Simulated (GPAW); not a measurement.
# InSn2Te3 (P-3m1) in GPAW: reference runs

Aim: a first look at InSn2Te3 with PBEsol, on the cell as given.

Everything below comes from runs of GPAW 26.7.0. Logs are shortened: lines on timing, memory, paths and dates and some standing lists are left out, and cuts for length are marked. The log counts tension as positive stress, the text compression.

### 1 The crystal as given

The structure is trigonal, space group P-3m1 (No. 164). The conventional cell has a = 4.460 Å, b = 4.460 Å, c = 11.001 Å, α = 90.00°, β = 90.00°, γ = 120.00°. Te (site symmetry -3m) has 6 Sn at 3.17 Å as nearest neighbours. Te (site symmetry 3m) is surrounded by 3 Sn at 3.15 Å and 3 In at 3.16 Å. Sn (site symmetry 3m) is surrounded by 6 Te at 3.15 to 3.17 Å. In (site symmetry -3m) has 6 Te at 3.16 Å as nearest neighbours.

The cell comes from a database or a generator and needn't be the stable form of this composition.

### 2 Single point, PBEsol

The input, run.py:

```python
from ase import Atoms
from ase.dft.bandgap import bandgap
from ase.io import write
from ase.units import Bohr, GPa
from gpaw import GPAW, PW, setup_paths
from gpaw.elf import elf_from_dft_calculation

setup_paths.insert(0, '.')

atoms = Atoms(['Te', 'Te', 'Te', 'Sn', 'Sn', 'In'],
              cell=[[4.4597048946, 0.0, 0.0],
                    [-2.2298524473, 3.8622177321, 0.0],
                    [0.0, 0.0, 11.00148417]],
              scaled_positions=[[0.0, 0.0, 0.5],
                                [0.6666666667, 0.3333333333, 0.83424282],
                                [0.3333333333, 0.6666666667, 0.16575718],
                                [0.6666666667, 0.3333333333, 0.33133333],
                                [0.3333333333, 0.6666666667, 0.66866667],
                                [0.0, 0.0, 0.0]],
              pbc=True)

calc = GPAW(mode=PW(600),
            xc='PBEsol',
            kpts={'size': (7, 7, 3), 'gamma': True},
            occupations={'name': 'fermi-dirac', 'width': 0.05},
            nbands=47,
            convergence={'density': 1e-05, 'energy': 1e-05},
            maxiter=150,
            txt='gpaw.txt')
atoms.calc = calc
energy = atoms.get_potential_energy()
forces = atoms.get_forces()
stress = atoms.get_stress()
calc.write('gs.gpw')
write('result.traj', atoms)
print(f'Energy: {energy:.6f} eV')
print('Forces (eV/A):')
print(forces.round(4))
print('Stress (GPa):', (stress / GPa).round(3))
print('Fermi level:', round(calc.get_fermi_level(), 4), 'eV')
print(f'Gap: {bandgap(calc)[0]:.4f} eV, direct: {bandgap(calc, direct=True)[0]:.4f} eV')

# fields on the real-space grid
write('density.cube', atoms, data=calc.get_pseudo_density() * Bohr**3)
write('potential.cube', atoms, data=calc.get_electrostatic_potential())
write('elf.cube', atoms, data=elf_from_dft_calculation(calc).data)
```

Potentials or basis: PAW data sets generated in the run's folder for this functional, pw.

Started as:

```sh
> gpaw-setup -f PBEsol In Sn Te
> OMP_NUM_THREADS=1 python run.py
```

gpaw.txt:

```text
__  _  _
 | _ |_)|_||  |
 |__||  | ||/\| - 26.7.0

Input parameters:
  mode=PW(ecut=600.0),
  convergence={'density': 1e-05, 'energy': 1e-05},
  kpts=MonkhorstPack(size=(7, 7, 3), gamma=True),
  maxiter=150,
  nbands=47,
  occupations=Occupations(name='fermi-dirac', width=0.05),
  xc=XC(name='PBEsol')

Diagonalizing LCAO Hamiltonian
Converting LCAO to pw mode

             Te

         Sn

       Te
             Sn

         Te

       In

Atoms  # Å, Bohr magnetons
|   | symbol |         x |        y |        z |    initial magnetic moments |
|---|--------|-----------|----------|----------|-----------------------------|
| 0 |     Te |  0.000000 | 0.000000 | 5.500742 | ( 0.0000,  0.0000,  0.0000) |
| 1 |     Te |  2.229852 | 1.287406 | 9.177909 | ( 0.0000,  0.0000,  0.0000) |
| 2 |     Te | -0.000000 | 2.574812 | 1.823575 | ( 0.0000,  0.0000,  0.0000) |
| 3 |     Sn |  2.229852 | 1.287406 | 3.645158 | ( 0.0000,  0.0000,  0.0000) |
| 4 |     Sn | -0.000000 | 2.574812 | 7.356326 | ( 0.0000,  0.0000,  0.0000) |
| 5 |     In |  0.000000 | 0.000000 | 0.000000 | ( 0.0000,  0.0000,  0.0000) |

Unit cell  # Å
| periodic |         x |        y |         z |   lengths |     angles |
|----------|-----------|----------|-----------|-----------|------------|
|      yes |  4.459705 | 0.000000 |  0.000000 |  4.459705 |  90.000000 |
|      yes | -2.229852 | 3.862218 |  0.000000 |  4.459705 |  90.000000 |
|      yes |  0.000000 | 0.000000 | 11.001484 | 11.001484 | 120.000000 |

Number of symmetries: 12
Symmetry operations  # r_c * U_cc + t_c -> r_c
|    | kind |            matrix            |
|----|------|------------------------------|
|  0 |  σ   |  1, 1, 0,  0,-1, 0,  0, 0, 1 |
|  1 |  S6  |  1, 1, 0, -1, 0, 0,  0, 0,-1 |
|  2 |  E   |  1, 0, 0,  0, 1, 0,  0, 0, 1 |
|  3 |  C2  |  1, 0, 0, -1,-1, 0,  0, 0,-1 |
|  4 |  C2  |  0, 1, 0,  1, 0, 0,  0, 0,-1 |
|  5 |  C3  |  0, 1, 0, -1,-1, 0,  0, 0, 1 |
|  6 |  S6  |  0,-1, 0,  1, 1, 0,  0, 0,-1 |
|  7 |  σ   |  0,-1, 0, -1, 0, 0,  0, 0, 1 |
|  8 |  σ   | -1, 0, 0,  1, 1, 0,  0, 0, 1 |
|  9 |  i   | -1, 0, 0,  0,-1, 0,  0, 0,-1 |
| 10 |  C3  | -1,-1, 0,  1, 0, 0,  0, 0, 1 |
| 11 |  C2  | -1,-1, 0,  0, 1, 0,  0, 0,-1 |

BZ-sampling:
  Number of BZ points: 147
  Number of IBZ points: 20

  Monkhorst-Pack size: [7, 7, 3]
  Monkhorst-Pack shift: [0, 0, 0]

K-points  # in reciprocal-cell coordinates
|     |                                coordinates |     weight |
|-----|--------------------------------------------|------------|
|   0 | (  0.00000000,   0.00000000,   0.00000000) | 0.00680272 |
|   1 | (  0.00000000,   0.00000000,   0.33333333) | 0.01360544 |
|   2 | (  0.14285714,   0.00000000,  -0.33333333) | 0.04081633 |
|   3 | (  0.14285714,   0.00000000,   0.00000000) | 0.04081633 |
|   4 | (  0.14285714,   0.00000000,   0.33333333) | 0.04081633 |
|   5 | (  0.28571429,  -0.14285714,   0.00000000) | 0.04081633 |
|   6 | (  0.28571429,  -0.14285714,   0.33333333) | 0.08163265 |
|   7 | (  0.28571429,   0.00000000,  -0.33333333) | 0.04081633 |
|   8 | (  0.28571429,   0.00000000,   0.00000000) | 0.04081633 |
|   9 | (  0.28571429,   0.00000000,   0.33333333) | 0.04081633 |
| ... |                                            |            |
|  19 | (  0.42857143,   0.42857143,   0.33333333) | 0.08163265 |

Plane wave coefficients: 6357
Cutoff: 600.0 eV

Spin-components: 1 (collinear spins)
Bands:           47
Projectors:      33
Spin-degeneracy: 2
Datatype:        complex128

Parallelization:
  kpt:    1
  domain: 1
  band:   1

Density:
  Valence electrons: 59.0
  Components: 1
  Grid points: [27 27 63]
  Charge: 0.0  # |e|

Potential:
  Grid points: [27 27 63]

species:
  Te:
    name:    Tellurium
    Z:       52.0
    valence: 6
    core:    46
    charge:  0.0  # [|e|]
    compensation charges:
      type: gauss
      rc: 0.36  # [Å]
      lmax: 2
    cutoffs:
      filter: 2.09  # [Å]
      core: 3.17  # [Å]
    projectors
    | kind |    occ | energy [eV] | rcut [Å] |
    |------|--------|-------------|----------|
    |   5s |  2.000 |     -15.132 |    1.180 |
    |   5p |  4.000 |      -5.970 |    1.196 |
    |    s |        |      12.080 |    1.180 |
    |    p |        |      21.241 |    1.196 |
    |    d |        |       0.000 |    1.238 |

    Using partial waves for Te as LCAO basis

  Sn:
    name:    Tin
    Z:       50.0
    valence: 14
    core:    36
    charge:  0.0  # [|e|]
    compensation charges:
      type: gauss
      rc: 0.38  # [Å]
      lmax: 2
    cutoffs:
      filter: 2.23  # [Å]
      core: 2.35  # [Å]
    projectors
    | kind |    occ | energy [eV] | rcut [Å] |
    |------|--------|-------------|----------|
    |   5s |  2.000 |     -10.584 |    1.201 |
    |   5p |  2.000 |      -3.711 |    1.270 |
    |   4d | 10.000 |     -25.798 |    1.185 |
    |    s |        |      16.628 |    1.201 |
    |    p |        |      23.501 |    1.270 |
    |    d |        |       1.413 |    1.185 |

    Using partial waves for Sn as LCAO basis

  In:
    name:    Indium
    Z:       49.0
    valence: 13
    core:    36
    charge:  0.0  # [|e|]
    compensation charges:
      type: gauss
      rc: 0.36  # [Å]
      lmax: 2
    cutoffs:
      filter: 2.09  # [Å]
      core: 2.48  # [Å]
    projectors
    | kind |    occ | energy [eV] | rcut [Å] |
    |------|--------|-------------|----------|
    |   5s |  2.000 |      -8.248 |    1.185 |
    |   5p |  1.000 |      -2.521 |    1.244 |
    |   4d | 10.000 |     -18.596 |    1.148 |
    |    s |        |      18.964 |    1.185 |
    |    p |        |      24.691 |    1.244 |
    |    d |        |       8.615 |    1.148 |

    Using partial waves for In as LCAO basis

Reference energy: -1049910.141649  # eV

eigensolver:
  PPCG
  Converge bands: occupied
  niter=2

density mixing:
  MSR1-Mixer
  Pratt-step length: 0.05
  Maximum mixing coefficient: 0.75
  Old densities: 10
  SVD Regularization: 0.005
  Good broyden scale: 1.0
  Trust region scale: 1.0
  Backstep threshold: 4.0
  History deletion threshold: 6.0
  Fourier metric: weight=20.0, sigma=0.015

occupation numbers:
  Fermi-Dirac:
    width: 0.0500  # eV

poisson solver:
  ecut: 4800.0  # eV

xc functional:
  name: PBEsol with 2 nearest neighbor stencil

convergence criteria:
- Maximum integral of absolute [dens]ity change: 1e-05 electrons / valence electron
- Maximum [total energy] change in last 3 cyles: 1e-05 eV / valence electron
- Maximum integral of absolute [eigenst]ate change: 4e-08 eV^2 / valence electron
maximum number of iterations: 150

SCF iterations
|iter     | |      energy | eigst |  dens |
|---------|-|-------------|-------|-------|
|iter:   1| |  -24.555306 | +0.18 |       |
|iter:   2| |  -24.578847 | -1.86 | -1.48 |
|iter:   3| |  -24.610207 | -2.45 | -1.52 |
|iter:   4| |  -24.534202 | -2.63 | -1.74 |
|iter:   5| |  -24.467392 | -3.38 | -1.93 |
|iter:   6| |  -24.467339 | -4.56 | -2.66 |
|iter:   7| |  -24.467338c| -5.54 | -3.18 |
|iter:   8| |  -24.467331c| -6.52 | -3.64 |
|iter:   9| |  -24.467331c| -7.74c| -4.21 |
|iter:  10| |  -24.467331c| -7.97c| -4.68 |
|iter:  11| |  -24.467331c| -8.29c| -5.46c|

Converged in 11 steps
Energy contributions relative to reference atoms: (reference = -1049910.141649)

Energy contributions:
  Kinetic:          34.360313
  Coulomb:         -35.600919
  Zero:              0.542645
  External:          0.000000
  Xc:              -23.755781
  Entropy:          -0.027181
  Spinorbit:         0.000000
  ----------------------------
  Free energy:     -24.480922
  Extrapolated:    -24.467331

dipole moment: (-17.064274, -29.556190, -37.157602)  # |e|*Ang

Fermi level: 5.721
Eigenvalues  # (at kpt = [0.000, 0.000, 0.000])
| band index |      eig [eV] | occ [0-2] |
|------------|---------------|-----------|
|          0 |       -15.731 |     2.000 |
|        ... |               |           |
|         21 |         4.025 |     2.000 |
|         22 |         4.060 |     2.000 |
|         23 |         4.060 |     2.000 |
|         24 |         4.284 |     2.000 |
|         25 |         4.284 |     2.000 |
|         26 |         4.321 |     2.000 |
[... 8 lines left out ...]
|         35 |         7.718 |     0.000 |
|         36 |         9.944 |     0.000 |
|        ... |               |           |
|         46 |        13.061 |     0.000 |

No gap
No difference between direct/indirect transitions

Forces  # eV/Ang
|        x |        y |        z |
|----------|----------|----------|
|  0.00000 |  0.00000 |  0.00000 |  # Te   0
| -0.00000 |  0.00000 | -0.02403 |  # Te   1
|  0.00000 |  0.00000 |  0.02403 |  # Te   2
|  0.00000 | -0.00000 | -0.00503 |  # Sn   3
| -0.00000 |  0.00000 |  0.00503 |  # Sn   4
|  0.00000 |  0.00000 |  0.00000 |  # In   5

Stress tensor  # eV/Ang^3
|        x |        y |        z |
|----------|----------|----------|
| 0.011802 | 0.000000 | 0.000000 |
| 0.000000 | 0.011802 | 0.000000 |
| 0.000000 | 0.000000 | 0.011563 |

# Writing to gs.gpw (mode='')
```

Run time: 2.5 min. Hardware: 1 thread of Intel Xeon at 2.70GHz, shared host; peak memory 0.35 GiB.

Results:

```yaml
Free_energy: -24.4809 eV
Pressure: -1.9 GPa
Largest_force: 0.024 eV/Å
Band_gap_on_the_k_mesh: none (metal or under the smearing width)
```

Forces in eV/Å, atoms in the order of the input:
```
Te   0.000  0.000  0.000
Te   0.000  0.000 -0.024
Te   0.000  0.000  0.024
Sn   0.000  0.000 -0.005
Sn   0.000  0.000  0.005
In   0.000  0.000  0.000
```
